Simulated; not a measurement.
# Li2Pd: response to strain

Aim: deform Li2Pd (equal xx and yy strain of +2 %) and compute stress, forces and field gradients with LAPW, PAW and all-electron datasets made for the crystal.

Computed with an electronic-structure code (DFT LDA, scalar-relativistic, unless a step's input says otherwise).

### 1 The structure to begin with

The structure is hexagonal, space group P6/mmm (No. 191). Conventional cell: a = 4.227 Å, b = 4.227 Å, c = 2.732 Å, α = 90.00°, β = 90.00°, γ = 120.00°. Li (site symmetry -6m2) has 5 Li at 2.44 to 2.73 Å and 6 Pd at 2.80 Å as nearest neighbours. Pd (site symmetry 6/mmm) has 2 Pd at 2.73 Å and 12 Li at 2.80 Å as nearest neighbours.

Structure file:

```
CELL_PARAMETERS angstrom
4.22670 0.00000 0.00000
-2.11335 3.66043 0.00000
0.00000 0.00000 2.73190
ATOMIC_POSITIONS crystal
Li 0.33333 0.66667 0.50000
Li 0.66667 0.33333 0.50000
Pd 0.00000 0.00000 0.00000
```

Atoms are numbered in the order of the input: Li1, Li2, Pd3.

### 2 The deformed structure

Space group P6/mmm before, P6/mmm after.

### 3 Full-potential LAPW

input.yaml reads:

```yaml
crystal:
  lattice:
    - [4.3112341881, 0.0, 0.0]
    - [-2.155617094, 3.7336383286, 0.0]
    - [0.0, 0.0, 2.7319]
  atoms:
    - { symbol: Li, position: [0.3333333333, 0.6666666667, 0.5] }
    - { symbol: Li, position: [0.6666666667, 0.3333333333, 0.5] }
    - { symbol: Pd, position: [0.0, 0.0, 0.0] }
kpoints:
  mp_grid: { grid: [11, 11, 15] }
  band_path:
    path:
      - [0.0, 0.0, 0.0]
      - [0.5, 0.0, 0.0]
      - [0.3333333333, 0.3333333333, 0.0]
      - [0.0, 0.0, 0.0]
      - [0.0, 0.0, 0.5]
      - [0.5, 0.0, 0.5]
      - [0.3333333333, 0.3333333333, 0.5]
      - [0.0, 0.0, 0.5]
      - [0.5, 0.0, 0.5]
    npoints: 5
scf:
  occupations: { method: fermi_dirac, width: 0.08 }
hamiltonian:
  xc: lda
  pseudopotentials: { kind: all_electron, lapw: { basis_error: 0.0005 } }
output:
  forces: true
  stress: true
  eigenvalues: true
```

The run is started by

```
$ dft run input.yaml --threads 1 --pin off --max-ram 4096MiB --backend cpu --events-out ev --progress --plain --runs-dir out
```

The log of the run, shortened:

```text
LAPW: plane waves up to 8.732 Å⁻¹, error target 5.0e-4 eV per atom; small_component_spin mean_spin; Li in spheres of 1.245 Å, 3 of its electrons in bands, Dirac shells []; Pd in spheres of 1.366 Å, 28 of its electrons in bands, Dirac shells []
[...]
Pseudopotentials: kind: all_electron
Pseudopotential: Li, LAPW, valence charge 3, Koelling and Harmon's equation, gaussian nucleus
Pseudopotential: Pd, LAPW, valence charge 28, Koelling and Harmon's equation, gaussian nucleus
Functional definition: SPW92
[...]
Crystal: 3 atoms, lattice volume = 43.974 Å³
Basis set: ecut = 290.4952131373418 eV, 493 PW (Γ), exchange–correlation at level 2
Bands: 21, of which v1, the nominal top of the filled ones, is band 17 counted from 1 (16 counted from 0)
Symmetry: 24 space group operations
Space group: P6/mmm (ITA 191), of the structure as read, at distance tolerance 3.5e-5 Å
k-points: 128 of 1815
[...]
SCF iter   1: F=—  HF=-137586.291059 eV  |F-HF|=—  |Δ(HF+E_count)|=         —  Δρ=1.02e-1  dr2=9.42e0  ethr=2.77e-2  ⟨swp⟩=2.0  Hψ=17422  notcnv=0
[...]
SCF iter  10: F=-137582.856124 eV  HF=-137582.856124 eV  |F-HF|=3.90e-9  |Δ(HF+E_count)|=   2.81e-7  Δρ=1.34e-6  dr2=1.79e-9  ethr=2.03e-9  ⟨swp⟩=2.0  Hψ=7601  notcnv=0
[...]
NSCF: frozen V_eff on 41 k-points
SCF converged after 10 iterations
Free energy (F): -137582.856124 eV
[...]
E sigma→0 (E₀):  -137582.848329 eV
Entropy (-TS):   -0.015589 eV (-5.196 meV/atom)
Fermi energy:    8.116760 eV
[...]
--- Forces (eV/Å), atoms counted from 1 ---
  atom   1  Li     0.00000000     0.00000000     0.00000000
  atom   2  Li    -0.00000000    -0.00000000     0.00000000
  atom   3  Pd     0.00000000     0.00000000     0.00000000
[...]
--- Stress (GPa, compression-positive) ---
       -5.620723       0.000000      -0.000000
       -0.000000      -5.620723       0.000000
       -0.000000       0.000000      -7.456078
  P = ⅓ Tr σ = -6.2325 GPa (-62.325 kbar)
--- Band table (eV; the first three rows and the last of 128) ---
  k-point 0: bands = ["-316.1964", "-316.1909", "-316.1909", "-316.1855", "-316.1855", "-75.5302", "-41.3207", "-41.3207", "-41.2350", "-36.8274", "-36.7401", "3.0957", "4.5951", "5.3168", "5.3168", "7.1176", "7.1176", "12.0487", "12.0487", "13.3885", "13.3885"]
[...]
```

Wall time 48 s (1 thread of Arm Neoverse V1, shared host); peak memory 0.6 GiB.

This run gives: pressure -6.23 GPa; no gap.

### 4 PAW on the default files

input.yaml reads:

```yaml
crystal:
  lattice:
    - [4.3112341881, 0.0, 0.0]
    - [-2.155617094, 3.7336383286, 0.0]
    - [0.0, 0.0, 2.7319]
  atoms:
    - { symbol: Li, position: [0.3333333333, 0.6666666667, 0.5] }
    - { symbol: Li, position: [0.6666666667, 0.3333333333, 0.5] }
    - { symbol: Pd, position: [0.0, 0.0, 0.0] }
kpoints:
  mp_grid: { grid: [11, 11, 15] }
scf:
  occupations: { method: fermi_dirac, width: 0.08 }
hamiltonian:
  xc: lda
  pseudopotentials: { kind: paw }
output:
  forces: true
  stress: true
  eigenvalues: true
  efg: { contact_densities: true }
```

The run is started by

```
$ dft run input.yaml --threads 1 --pin off --max-ram 4096MiB --backend cpu --events-out ev --progress --plain --runs-dir out
```

The log of the run, shortened:

```text
Pd: output.efg is read without spin–orbit coupling, which moves field gradients at and beside such atoms by some per cent and up to a factor of two; PAW files take it under magnetization.noncollinear and magnetization.spin_orbit
[...]
Pseudopotentials: kind: paw
Pseudopotential: Li, paw, valence charge 3, recommended cutoff 420 eV (normal)
Pseudopotential: Pd, paw, valence charge 18, recommended cutoff 420 eV (normal)
[... 1 set-up line as earlier in the session ...]
[...]
Crystal: 3 atoms, lattice volume = 43.974 Å³
Basis set: ecut = 420 eV, 903 PW (Γ)
Bands: 16, of which v1, the nominal top of the filled ones, is band 12 counted from 1 (11 counted from 0)
[... 2 set-up lines as earlier in the session ...]
k-points: 128 of 1815
[...]
--- Stress (GPa, compression-positive) ---
       -5.620232       0.000000      -0.000000
        0.000000      -5.620232       0.000000
       -0.000000       0.000000      -7.446205
  P = ⅓ Tr σ = -6.2289 GPa (-62.289 kbar)
--- PAW observables at the nuclei: V_zz in 10²¹ V/m², potentials from the cell's mean, atoms counted from 1 ---
  atom   1  Li V_zz =    +0.034311   η = 0.0000   by run symmetry: allowed
            electrostatic potential = -168.143331 V   contact ρ = 91.626178 e/Å³
  atom   2  Li V_zz =    +0.034311   η = 0.0000   by run symmetry: allowed
            electrostatic potential = -168.143331 V   contact ρ = 91.626178 e/Å³
  atom   3  Pd V_zz =    -6.900943   η = 0.0000   by run symmetry: allowed
            electrostatic potential = -7242.700492 V   contact ρ = 862118.797074 e/Å³
--- Band table (eV; the first three rows and the last of 128) ---
  k-point 0: bands = ["-76.0286", "-41.8056", "-41.8056", "-41.7211", "-37.2642", "-37.1768", "2.6317", "4.1335", "4.8538", "4.8538", "6.6515", "6.6515", "11.5824", "11.5824", "12.9189", "12.9189"]
[...]
```

Run time: 5.9 s. Hardware: 1 thread of Arm Neoverse V1, shared host; peak memory 0.37 GiB.

Read from it: pressure -6.23 GPa; no gap; Vzz Li1 0.03 (η = 0.00), Pd3 -6.90 (η = 0.00) (10²¹ V/m²).

### 5 Datasets made for this crystal

Changes to input.yaml since step 4:

```diff
@@ -15,3 +15,3 @@
   xc: lda
-  pseudopotentials: { kind: paw }
+  pseudopotentials: { kind: all_electron, datasets: crystal }
 output:
```

The run is started by

```
$ dft run input.yaml --threads 1 --pin off --max-ram 4096MiB --backend cpu --events-out ev --progress --plain --runs-dir out
```

The log of the run, shortened:

```text
[...]
Pd: output.efg is read without spin–orbit coupling, which moves field gradients at and beside such atoms by some per cent and up to a factor of two; PAW files take it under magnetization.noncollinear and magnetization.spin_orbit
[...]
[... 1 set-up line as earlier in the session ...]
Pseudopotential: Li, paw, valence charge 3, recommended cutoff 260 eV (normal), Koelling and Harmon's equation, gaussian nucleus
Pseudopotential: Pd, paw, valence charge 18, recommended cutoff 260 eV (normal), Koelling and Harmon's equation, gaussian nucleus
[... 1 set-up line as earlier in the session ...]
[...]
Crystal: 3 atoms, lattice volume = 43.974 Å³
Basis set: ecut = 260 eV, 439 PW (Γ)
Bands: 16, of which v1, the nominal top of the filled ones, is band 12 counted from 1 (11 counted from 0)
[... 2 set-up lines as earlier in the session ...]
[...]
--- Stress (GPa, compression-positive) ---
       -5.621249      -0.000000      -0.000000
       -0.000000      -5.621249       0.000000
       -0.000000       0.000000      -7.456338
  P = ⅓ Tr σ = -6.2329 GPa (-62.329 kbar)
--- PAW observables at the nuclei: V_zz in 10²¹ V/m², potentials from the cell's mean, atoms counted from 1 ---
  atom   1  Li V_zz =    +0.035154   η = 0.0000   by run symmetry: allowed
            electrostatic potential = -167.793129 V   contact ρ = 91.632820 e/Å³
  atom   2  Li V_zz =    +0.035154   η = 0.0000   by run symmetry: allowed
            electrostatic potential = -167.793129 V   contact ρ = 91.632820 e/Å³
  atom   3  Pd V_zz =    -6.739381   η = 0.0000   by run symmetry: allowed
            electrostatic potential = -7238.684327 V   contact ρ = 862110.299473 e/Å³
--- Band table (eV; the first three rows and the last of 128) ---
  k-point 0: bands = ["-75.5304", "-41.3210", "-41.3210", "-41.2348", "-36.8271", "-36.7399", "3.0956", "4.5954", "5.3167", "5.3167", "7.1175", "7.1175", "12.0486", "12.0486", "13.3884"]
[...]
```

Wall time 19 s (1 thread of Arm Neoverse V1, shared host); peak memory 0.59 GiB.

Read from it: pressure -6.23 GPa; no gap; Vzz Li1 0.04 (η = 0.00), Pd3 -6.74 (η = 0.00) (10²¹ V/m²).

### 6 Stress and forces compared

Stress (GPa, compression positive):

```
          method     xx     yy     zz    yz    xz    xy
            LAPW  -5.62  -5.62  -7.46  0.00  0.00  0.00
             PAW  -5.62  -5.62  -7.45  0.00  0.00  0.00
crystal datasets  -5.62  -5.62  -7.46  0.00  0.00  0.00
```

```
          method  pressure (GPa)  Vzz Li1 (10²¹ V/m²)  Vzz Pd3 (10²¹ V/m²)  SCF cycles, all passes
            LAPW           -6.23                    –                    –                      10
             PAW           -6.23                 0.03                -6.90                       6
crystal datasets           -6.23                 0.04                -6.74                       9
```

### 7 Summary of results

| quantity | value |
| --- | --- |
| pressure | LAPW -6.23, PAW -6.23, crystal datasets -6.23 GPa |
| largest shear or deviatoric stress (LAPW) | 1.22 GPa |

In words: The largest part of the stress beyond the pressure is 1.22 GPa in size, in the zz component; the atoms are carried along and not relaxed. No run of the undeformed cell stands beside it, so the pressure holds what the given cell had before the change. PAW: stress within 0.01 GPa of LAPW. Crystal datasets: stress within 0.01 GPa of LAPW.
